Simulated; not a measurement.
**C₂H₈O₂Si: a spread of methods and bases**

How do the results and run time of C₂H₈O₂Si respond when the settings are drawn wide?

Computed with an electronic-structure code, Gaussian basis. Level: the settings change from run to run.

### Step 1. The geometry

An earlier PBE0-D4 in a triple-zeta def2 set relaxation fixed the geometry.

SMILES `COC[SiH2]O`, 13 atoms, charge 0, spin multiplicity 1.

Atoms are counted from 1 here; the program's logs count them from 0.

Bond lengths: C1–O2 1.404 Å, C1–H6 1.099 Å, C1–H7 1.098 Å, C1–H8 1.090 Å, O2–C3 1.422 Å, C3–Si4 1.898 Å, C3–H9 1.094 Å, C3–H10 1.100 Å, Si4–O5 1.647 Å, Si4–H11 1.490 Å, Si4–H12 1.486 Å, O5–H13 0.962 Å. Angles: O2–C1–H6 112.2°, O2–C1–H7 111.2°, O2–C1–H8 107.4°, H6–C1–H7 108.2°, H6–C1–H8 108.8°, H7–C1–H8 109.0°, C1–O2–C3 112.8°, O2–C3–Si4 110.5°, O2–C3–H9 106.1°, O2–C3–H10 110.9°, Si4–C3–H9 108.6°, Si4–C3–H10 113.4°, H9–C3–H10 106.9°, C3–Si4–O5 106.1°, C3–Si4–H11 112.1°, C3–Si4–H12 110.4°, O5–Si4–H11 110.5°, O5–Si4–H12 109.7° and more.

### Step 2. SPW92/def2-SVP

Set apart from the defaults: coordinates scaled by 0.92, high accuracy.

in.yaml

```yaml
crystal:
  periodic: [false, false, false]
  atoms:
    - {symbol: C, position_ang: [-1.173244, -0.763777, 0.857175]}
    - {symbol: O, position_ang: [-0.299434, 0.153771, 1.106583]}
    - {symbol: C, position_ang: [0.840741, -0.054514, 0.499246]}
    - {symbol: Si, position_ang: [0.744873, 0.443288, -1.172101]}
    - {symbol: O, position_ang: [-0.106292, 1.697219, -1.188345]}
    - {symbol: H, position_ang: [-1.390263, -0.827513, -0.128006]}
    - {symbol: H, position_ang: [-0.849899, -1.669333, 1.167700]}
    - {symbol: H, position_ang: [-2.008950, -0.525961, 1.358089]}
    - {symbol: H, position_ang: [1.517518, 0.524513, 0.968722]}
    - {symbol: H, position_ang: [1.142922, -1.012811, 0.616235]}
    - {symbol: H, position_ang: [0.188240, -0.524234, -1.967305]}
    - {symbol: H, position_ang: [1.991412, 0.725192, -1.656984]}
    - {symbol: H, position_ang: [-0.578673, 1.802142, -0.447577]}
basis:
  gaussian: {orbitals: def2-SVP}
hamiltonian: {xc: {name: SPW92}}
accuracy: high
output: {forces: true}
```

Command:

```
$ dft run in.yaml --threads 4 --pin off --events-out ev --progress --plain --max-ram 10444MiB
```

What it wrote (excerpt; [...] marks lines left out):

```text
Functional definition: SPW92
  name "SPW92"
  cite "Dirac, Proc. Camb. Phil. Soc. 26, 376 (1930) doi:10.1017/S0305004100016108"
  cite "Slater, Phys. Rev. 81, 385 (1951) doi:10.1103/PhysRev.81.385"
  cite "Perdew & Wang, Phys. Rev. B 45, 13244 (1992) doi:10.1103/PhysRevB.45.13244"
[...]
2736 factors; integrals over basis functions are off by at most 3.8e-9 eV
[...]
mean field -14084.21788830 eV, -517.5854607693 hartree, gradient 5.0e-8 eV, S^2 0.000000; 0 other end points of the search recorded, 0 dependent functions left out
[...]
reference -14084.21789180 eV, -517.5854608978 hartree; 25, 25 occupied and 89, 89 virtual orbitals, 2736 factors
Total energy: -14084.21789180 eV, -517.5854608978 hartree
Atom 0 at    -1.173244    -0.763777     0.857175 Å, force    -0.384345     0.169918     0.182120 eV/Å
Atom 1 at    -0.299434     0.153771     1.106583 Å, force    -0.769380     4.371295     3.065054 eV/Å
Atom 2 at     0.840741    -0.054514     0.499246 Å, force     0.158852     0.268265    -0.944154 eV/Å
Atom 3 at     0.744873     0.443288    -1.172101 Å, force     2.348487    -2.926632    -1.082961 eV/Å
Atom 4 at    -0.106292     1.697219    -1.188345 Å, force    -0.642755     4.767922    -4.825670 eV/Å
Atom 5 at    -1.390263    -0.827513    -0.128006 Å, force    -1.152529    -0.525810    -4.524954 eV/Å
Atom 6 at    -0.849899    -1.669333     1.167700 Å, force     1.298001    -4.320177     1.344391 eV/Å
Atom 7 at    -2.008950    -0.525961     1.358089 Å, force    -4.144535     0.775638     2.229651 eV/Å
Atom 8 at     1.517518     0.524513     0.968722 Å, force     3.428708     2.544196     1.932986 eV/Å
Atom 9 at     1.142922    -1.012811     0.616235 Å, force     1.614885    -4.356072     0.506182 eV/Å
Atom 10 at     0.188240    -0.524234    -1.967305 Å, force    -1.262081    -2.381980    -1.912542 eV/Å
Atom 11 at     1.991412     0.725192    -1.656984 Å, force     3.049762     0.528912    -1.164871 eV/Å
Atom 12 at    -0.578673     1.802142    -0.447577 Å, force    -3.543071     1.084525     5.194768 eV/Å
Dipole moment:    -0.102319    -0.223263     0.300198 e Å
```

Wall time 2.8 s (4 threads of Arm Neoverse V2, shared host).

Largest force 6.814 eV/Å, dipole 1.86 D.

### Step 3. B2PLYP/aug-cc-pVDZ

Options: a grid of angular degree 23, the search for lower states set to light.

in.yaml

```yaml
crystal:
  periodic: [false, false, false]
  atoms:
    - {symbol: C, position_ang: [-1.275265, -0.830192, 0.931712]}
    - {symbol: O, position_ang: [-0.325472, 0.167143, 1.202808]}
    - {symbol: C, position_ang: [0.913849, -0.059254, 0.542659]}
    - {symbol: Si, position_ang: [0.809645, 0.481835, -1.274023]}
    - {symbol: O, position_ang: [-0.115535, 1.844803, -1.291679]}
    - {symbol: H, position_ang: [-1.511156, -0.899471, -0.139137]}
    - {symbol: H, position_ang: [-0.923803, -1.814493, 1.269239]}
    - {symbol: H, position_ang: [-2.183642, -0.571697, 1.476183]}
    - {symbol: H, position_ang: [1.649477, 0.570123, 1.052959]}
    - {symbol: H, position_ang: [1.242307, -1.100881, 0.669821]}
    - {symbol: H, position_ang: [0.204609, -0.569819, -2.138374]}
    - {symbol: H, position_ang: [2.164578, 0.788253, -1.801070]}
    - {symbol: H, position_ang: [-0.628992, 1.958850, -0.486497]}
basis:
  gaussian: {orbitals: aug-cc-pVDZ, final_grid: {core_spheres: 8, valence_spheres: 7, degree: 23}}
hamiltonian: {xc: {name: B2PLYP}}
scf: {lower_state_search: light}
output: {forces: true}
```

The command is unchanged.

What it wrote (excerpt; [...] marks lines left out):

```text
Functional definition: B2PLYP
  name "B2PLYP"
  cite "Grimme, J. Chem. Phys. 124, 034108 (2006) doi:10.1063/1.2148954"
  cite "Becke, Phys. Rev. A 38, 3098 (1988) doi:10.1103/PhysRevA.38.3098"
  cite "Lee, Yang & Parr, Phys. Rev. B 37, 785 (1988) doi:10.1103/PhysRevB.37.785"
[...]
1862 factors; integrals over basis functions are off by at most 7.8e-4 eV
[...]
mean field -14160.76824469 eV, -520.3986344787 hartree, gradient 6.2e-6 eV, S^2 0.000000; 0 other end points of the search recorded, 0 dependent functions left out
9 core orbitals not correlated: weight in the atoms' cores, before any rotation towards them, 1.000 or more for the frozen orbitals, at most 0.000 for the correlated occupied ones
reference -14160.76846697 eV, -520.3986426476 hartree; 16, 16 occupied and 166, 166 virtual orbitals, 1862 factors
second order -26.79406349 eV of doubles, -0.00000000 eV of singles
[...]
Atom 3 at     0.809645     0.481835    -1.274023 Å, force     0.808941    -1.124323    -0.237222 eV/Å
Atom 4 at    -0.115535     1.844803    -1.291679 Å, force    -0.722851     1.194720    -0.175851 eV/Å
Atom 5 at    -1.511156    -0.899471    -0.139137 Å, force    -0.049572    -0.002218    -0.170149 eV/Å
Atom 6 at    -0.923803    -1.814493     1.269239 Å, force     0.067984    -0.169035     0.064825 eV/Å
Atom 7 at    -2.183642    -0.571697     1.476183 Å, force    -0.162880     0.051093     0.100447 eV/Å
Atom 8 at     1.649477     0.570123     1.052959 Å, force     0.117818     0.117082     0.106338 eV/Å
Atom 9 at     1.242307    -1.100881     0.669821 Å, force     0.044944    -0.199432     0.036879 eV/Å
Atom 10 at     0.204609    -0.569819    -2.138374 Å, force    -0.034475    -0.050913    -0.048425 eV/Å
Atom 11 at     2.164578     0.788253    -1.801070 Å, force     0.078882     0.029520    -0.034372 eV/Å
Atom 12 at    -0.628992     1.958850    -0.486497 Å, force    -0.140513     0.069604     0.156058 eV/Å
Dipole moment:    -0.029216    -0.349318     0.208904 e Å
```

Run time: 7.5 s. Hardware: 4 threads of Arm Neoverse V2, shared host; peak memory 0.75 GiB.

Largest force 1.407 eV/Å, dipole 1.96 D.

### Step 4. PBE0/6-31G*

Changes to in.yaml since step 3:

```diff
@@ -17,5 +17,3 @@
 basis:
-  gaussian: {orbitals: aug-cc-pVDZ, final_grid: {core_spheres: 8, valence_spheres: 7, degree: 23}}
-hamiltonian: {xc: {name: B2PLYP}}
-scf: {lower_state_search: light}
-output: {forces: true}
+  gaussian: {orbitals: "6-31G*"}
+hamiltonian: {xc: {name: PBE0}}
```

Launched as before.

What it wrote:

```text
Functional definition: PBE0
  name "PBE0"
  cite "Adamo & Barone, J. Chem. Phys. 110, 6158 (1999) doi:10.1063/1.478522"
  cite "Perdew, Burke & Ernzerhof, Phys. Rev. Lett. 77, 3865 (1996) doi:10.1103/PhysRevLett.77.3865"
  parent pbe
  parameter a = 0.25
  parameter kappa = 0.804
  parameter beta = 0.06672455060314922
  exchange = (1 - a)*pbe_x(kappa = kappa, mu = beta*pi^2/3) + a*exact_x
  correlation = pbe_c(beta = beta)
963 factors; integrals over basis functions are off by at most 1.0e-3 eV
mean field evaluation 1: about -14158.9565 eV, gradient 5.7e1 eV
mean field evaluation 2: about -14153.6287 eV, gradient 7.8e1 eV
mean field evaluation 4: about -14165.0429 eV, gradient 2.7e0 eV
mean field evaluation 8: about -14165.4052 eV, gradient 2.0e-1 eV
mean field evaluation 16: about -14165.4053 eV, gradient 5.9e-5 eV
mean field -14165.40529441 eV, -520.5690429128 hartree, gradient 1.3e-5 eV, S^2 0.000000; 0 other end points of the search recorded, 0 dependent functions left out
reference -14165.40531739 eV, -520.5690437576 hartree; 25, 25 occupied and 70, 70 virtual orbitals, 963 factors
Total energy: -14165.40531739 eV, -520.5690437576 hartree
```

Wall time 0.95 s (4 threads of Arm Neoverse V2, shared host).

### Step 5. rPW86-PBE/6-31G*

Set apart from the defaults: D4 dispersion.

Changes to in.yaml since step 4:

```diff
@@ -18,2 +18,2 @@
   gaussian: {orbitals: "6-31G*"}
-hamiltonian: {xc: {name: PBE0}}
+hamiltonian: {xc: {name: rPW86-PBE}, dispersion: d4}
```

Same command.

What it wrote:

```text
Functional definition: rPW86-PBE
  name "rPW86-PBE"
  cite "Murray, Lee & Langreth, J. Chem. Theory Comput. 5, 2754 (2009) doi:10.1021/ct900365q"
  cite "Perdew, Burke & Ernzerhof, Phys. Rev. Lett. 77, 3865 (1996) doi:10.1103/PhysRevLett.77.3865"
  parent pbe
  exchange = rpw86_x
  correlation = pbe_c
1170 factors; their error is unknown
mean field evaluation 1: about -14185.1495 eV, gradient 7.5e1 eV
mean field evaluation 2: about -14154.7351 eV, gradient 1.4e2 eV
mean field evaluation 4: about -14196.1723 eV, gradient 9.2e0 eV
mean field evaluation 8: about -14196.3551 eV, gradient 2.3e-1 eV
mean field evaluation 16: about -14196.2701 eV, gradient 1.1e-4 eV
mean field -14196.27011909 eV, -521.7033042991 hartree, gradient 2.6e-5 eV, S^2 0.000000; 0 other end points of the search recorded, 0 dependent functions left out
reference -14196.27021452 eV, -521.7033078060 hartree; 25, 25 occupied and 70, 70 virtual orbitals, 1170 factors
Total energy: -14196.55713450 eV, -521.7138519207 hartree
```

Wall time 1.8 s (4 threads of Arm Neoverse V2, shared host).

### Step 6. B2GP-PLYP/STO-3G

This run has density fitting with def2-universal-jkfit, the search for lower states set to light.

Changes to in.yaml since step 5:

```diff
@@ -17,3 +17,4 @@
 basis:
-  gaussian: {orbitals: "6-31G*"}
-hamiltonian: {xc: {name: rPW86-PBE}, dispersion: d4}
+  gaussian: {orbitals: STO-3G, fitting: {mean_field: def2-universal-jkfit}}
+hamiltonian: {xc: {name: B2GP-PLYP}}
+scf: {lower_state_search: light}
```

The command is unchanged.

What it wrote (excerpt; [...] marks lines left out):

```text
Functional definition: B2GP-PLYP
  name "B2GP-PLYP"
  cite "Karton, Tarnopolsky, Lamère, Schatz & Martin, J. Phys. Chem. A 112, 12868 (2008) doi:10.1021/jp801805p"
  cite "Becke, Phys. Rev. A 38, 3098 (1988) doi:10.1103/PhysRevA.38.3098"
  cite "Lee, Yang & Parr, Phys. Rev. B 37, 785 (1988) doi:10.1103/PhysRevB.37.785"
[...]
576 factors; integrals over basis functions are off by at most 7.5e-3 eV
[...]
mean field -13982.29364162 eV, -513.8398137903 hartree, gradient 2.7e-6 eV, S^2 0.000000; 0 other end points of the search recorded, 0 dependent functions left out
9 core orbitals not correlated: weight in the atoms' cores, before any rotation towards them, 1.000 or more for the frozen orbitals, at most 0.000 for the correlated occupied ones
reference -13982.29373529 eV, -513.8398172328 hartree; 16, 16 occupied and 12, 12 virtual orbitals, 576 factors
second order -6.86804881 eV of doubles, -0.00000000 eV of singles
Total energy: -13984.76623286 eV, -513.9306798427 hartree
```

Run time: 0.55 s. Hardware: 4 threads of Arm Neoverse V2, shared host.

### Step 7. revPBE/cc-pVTZ-DK

Set apart from the defaults: density fitting with def2-universal-jkfit, D3(BJ) dispersion.

Changes to in.yaml since step 6:

```diff
@@ -17,4 +17,3 @@
 basis:
-  gaussian: {orbitals: STO-3G, fitting: {mean_field: def2-universal-jkfit}}
-hamiltonian: {xc: {name: B2GP-PLYP}}
-scf: {lower_state_search: light}
+  gaussian: {orbitals: cc-pVTZ-DK, fitting: {mean_field: def2-universal-jkfit}}
+hamiltonian: {xc: {name: revPBE}, dispersion: d3bj}
```

The command is unchanged.

What it wrote:

```text
Functional definition: revPBE
  name "revPBE"
  cite "Zhang & Yang, Phys. Rev. Lett. 80, 890 (1998) doi:10.1103/PhysRevLett.80.890"
  cite "Perdew, Burke & Ernzerhof, Phys. Rev. Lett. 77, 3865 (1996) doi:10.1103/PhysRevLett.77.3865"
  parameter kappa = 1.245
  parameter beta = 0.06672455060314922
  exchange = pbe_x(kappa = kappa, mu = beta*pi^2/3)
  correlation = pbe_c(beta = beta)
576 factors; integrals over basis functions are off by at most 1.1e0 eV
mean field evaluation 1: about -14183.3580 eV, gradient 8.1e1 eV
mean field evaluation 2: about -14151.0280 eV, gradient 1.5e2 eV
mean field evaluation 4: about -14195.5853 eV, gradient 1.1e1 eV
mean field evaluation 8: about -14195.8369 eV, gradient 1.2e-1 eV
mean field evaluation 16: about -14195.8368 eV, gradient 1.8e-5 eV
mean field -14195.83678641 eV, -521.6873796167 hartree, gradient 1.8e-5 eV, S^2 0.000000; 0 other end points of the search recorded, 0 dependent functions left out
reference -14195.83684055 eV, -521.6873816063 hartree; 25, 25 occupied and 241, 241 virtual orbitals, 576 factors
Total energy: -14196.49472427 eV, -521.7115583871 hartree
Relativity: scalar
```

It took 1.8 s on 4 threads of Arm Neoverse V2, shared host.

### Step 8. B3LYP5/6-31++G**

Options: a grid of angular degree 23.

Changes to in.yaml since step 7:

```diff
@@ -17,3 +17,3 @@
 basis:
-  gaussian: {orbitals: cc-pVTZ-DK, fitting: {mean_field: def2-universal-jkfit}}
-hamiltonian: {xc: {name: revPBE}, dispersion: d3bj}
+  gaussian: {orbitals: "6-31++G**", final_grid: {core_spheres: 8, valence_spheres: 7, degree: 23}}
+hamiltonian: {xc: {name: B3LYP5}}
```

The command is unchanged.

What it wrote (excerpt; [...] marks lines left out):

```text
Functional definition: B3LYP5
  name "B3LYP5"
  cite "Stephens, Devlin, Chabalowski & Frisch, J. Phys. Chem. 98, 11623 (1994) doi:10.1021/j100096a001"
  cite "Becke, Phys. Rev. A 38, 3098 (1988) doi:10.1103/PhysRevA.38.3098"
  cite "Lee, Yang & Parr, Phys. Rev. B 37, 785 (1988) doi:10.1103/PhysRevB.37.785"
  cite "Vosko, Wilk & Nusair, Can. J. Phys. 58, 1200 (1980) doi:10.1139/p80-159"
[...]
1443 factors; their error is unknown
[...]
mean field -14172.21340930 eV, -520.8192365203 hartree, gradient 5.5e-5 eV, S^2 0.000000; 0 other end points of the search recorded, 0 dependent functions left out
reference -14172.21379161 eV, -520.8192505701 hartree; 25, 25 occupied and 122, 122 virtual orbitals, 1443 factors
Total energy: -14172.21379161 eV, -520.8192505701 hartree
```

Run time: 1.1 s. Hardware: 4 threads of Arm Neoverse V2, shared host.

### Step 9. SPW92/aug-cc-pVTZ

Changes to in.yaml since step 8:

```diff
@@ -17,3 +17,3 @@
 basis:
-  gaussian: {orbitals: "6-31++G**", final_grid: {core_spheres: 8, valence_spheres: 7, degree: 23}}
-hamiltonian: {xc: {name: B3LYP5}}
+  gaussian: {orbitals: aug-cc-pVTZ}
+hamiltonian: {xc: {name: SPW92}}
```

Same command.

What it wrote:

```text
Functional definition: SPW92
  name "SPW92"
  cite "Dirac, Proc. Camb. Phil. Soc. 26, 376 (1930) doi:10.1017/S0305004100016108"
  cite "Slater, Phys. Rev. 81, 385 (1951) doi:10.1103/PhysRev.81.385"
  cite "Perdew & Wang, Phys. Rev. B 45, 13244 (1992) doi:10.1103/PhysRevB.45.13244"
  exchange = slater_x
  correlation = pw_c
1678 factors; their error is unknown
mean field evaluation 1: about -14081.1640 eV, gradient 9.2e1 eV
mean field evaluation 2: about -14026.6841 eV, gradient 1.8e2 eV
mean field evaluation 4: about -14097.3035 eV, gradient 1.7e1 eV
mean field evaluation 8: about -14097.8188 eV, gradient 2.0e-1 eV
mean field evaluation 16: about -14097.7803 eV, gradient 1.4e-4 eV
mean field -14097.78026316 eV, -518.0838688524 hartree, gradient 4.6e-5 eV, S^2 0.000000; 0 other end points of the search recorded, 0 dependent functions left out
reference -14097.78033175 eV, -518.0838713730 hartree; 25, 25 occupied and 393, 393 virtual orbitals, 1678 factors
Total energy: -14097.78033175 eV, -518.0838713730 hartree
```

It took 2.9 s on 4 threads of Arm Neoverse V2, shared host; peak memory 0.82 GiB.

### Step 10. BHLYP/x2c-TZVPPall

This run has D3(BJ) dispersion.

Changes to in.yaml since step 9:

```diff
@@ -17,3 +17,4 @@
 basis:
-  gaussian: {orbitals: aug-cc-pVTZ}
-hamiltonian: {xc: {name: SPW92}}
+  gaussian: {orbitals: x2c-TZVPPall}
+hamiltonian: {xc: {name: BHLYP}, dispersion: d3bj}
+output: {forces: true}
```

Launched as before.

What it wrote (excerpt; [...] marks lines left out):

```text
Functional definition: BHLYP
  name "BHLYP"
  cite "Becke, J. Chem. Phys. 98, 1372 (1993) doi:10.1063/1.464304"
  cite "Becke, Phys. Rev. A 38, 3098 (1988) doi:10.1103/PhysRevA.38.3098"
  cite "Lee, Yang & Parr, Phys. Rev. B 37, 785 (1988) doi:10.1103/PhysRevB.37.785"
[...]
1589 factors; their error is unknown
[...]
mean field -14196.49497160 eV, -521.7115674763 hartree, gradient 6.4e-5 eV, S^2 0.000000; 0 other end points of the search recorded, 0 dependent functions left out
[...]
reference -14196.49516616 eV, -521.7115746263 hartree; 25, 25 occupied and 253, 253 virtual orbitals, 1589 factors
Total energy: -14196.84580345 eV, -521.7244603089 hartree
Relativity: scalar
Atom 0 at    -1.275265    -0.830192     0.931712 Å, force    -0.162027    -0.082262     0.035502 eV/Å
Atom 1 at    -0.325472     0.167143     1.202808 Å, force     0.032537    -0.315047    -0.222921 eV/Å
[...]
Atom 3 at     0.809645     0.481835    -1.274023 Å, force    -0.037517     0.138122    -0.145512 eV/Å
Atom 4 at    -0.115535     1.844803    -1.291679 Å, force    -0.078114    -0.318120     0.531365 eV/Å
Atom 5 at    -1.511156    -0.899471    -0.139137 Å, force     0.088182     0.045088     0.356836 eV/Å
Atom 6 at    -0.923803    -1.814493     1.269239 Å, force    -0.097622     0.334311    -0.103577 eV/Å
Atom 7 at    -2.183642    -0.571697     1.476183 Å, force     0.282816    -0.087616    -0.175938 eV/Å
Atom 8 at     1.649477     0.570123     1.052959 Å, force    -0.232435    -0.205964    -0.154772 eV/Å
Atom 9 at     1.242307    -1.100881     0.669821 Å, force    -0.127165     0.336868    -0.023872 eV/Å
Atom 10 at     0.204609    -0.569819    -2.138374 Å, force     0.117303     0.214810     0.187310 eV/Å
Atom 11 at     2.164578     0.788253    -1.801070 Å, force    -0.267837    -0.062816     0.111988 eV/Å
Atom 12 at    -0.628992     1.958850    -0.486497 Å, force     0.280933    -0.014448    -0.499047 eV/Å
Dipole moment:    -0.032507    -0.353297     0.209530 e Å
```

Wall time 4.5 s (4 threads of Arm Neoverse V2, shared host); peak memory 0.89 GiB.

Largest force 0.624 eV/Å, dipole 1.98 D.

### Step 11. The runs in one table

| level | charge | multiplicity | geometry | functions | energy (eV) | time |
| --- | --- | --- | --- | --- | --- | --- |
| SPW92/def2-SVP | 0 | 1 | scaled | 114 | -14084.218 | 2.8 s |
| B2PLYP/aug-cc-pVDZ | 0 | 1 | relaxed | 191 | -14168.003 | 7.5 s |
| PBE0/6-31G* | 0 | 1 | relaxed | 95 | -14165.405 | 0.95 s |
| rPW86-PBE/6-31G* | 0 | 1 | relaxed | 95 | -14196.557 | 1.8 s |
| B2GP-PLYP/STO-3G | 0 | 1 | relaxed | 37 | -13984.766 | 0.55 s |
| revPBE/cc-pVTZ-DK | 0 | 1 | relaxed | 266 | -14196.495 | 1.8 s |
| B3LYP5/6-31++G** | 0 | 1 | relaxed | 147 | -14172.214 | 1.1 s |
| SPW92/aug-cc-pVTZ | 0 | 1 | relaxed | 418 | -14097.780 | 2.9 s |
| BHLYP/x2c-TZVPPall | 0 | 1 | relaxed | 278 | -14196.846 | 4.5 s |

### Step 12. What came out

| quantity | value |
| --- | --- |
| runs | 9 |
| quickest | B2GP-PLYP/STO-3G, 0.55 s |
| slowest | B2PLYP/aug-cc-pVDZ, 7.5 s |
| spread of total energies, same state and geometry | 212.1 eV |
| dipole, same state and geometry | 1.96 to 1.98 D |

What this shows: Run time spans a factor of 14, from B2GP-PLYP/STO-3G to B2PLYP/aug-cc-pVDZ. The jobs differ in tasks and options as well as level. The totals spread over 212 eV; they can't be compared across methods or bases. Some of these runs are scalar-relativistic and others not, which shifts the totals of all-electron atoms past neon by eV; core potentials, where a basis has them, take the core out of the total altogether. At the PBE0-D4/def2-TZVP geometry and in the same state, runs without warnings or point charges leave forces up to 1.41 eV/Å (B2PLYP/aug-cc-pVDZ), against 6.8 eV/Å where the atoms were moved.
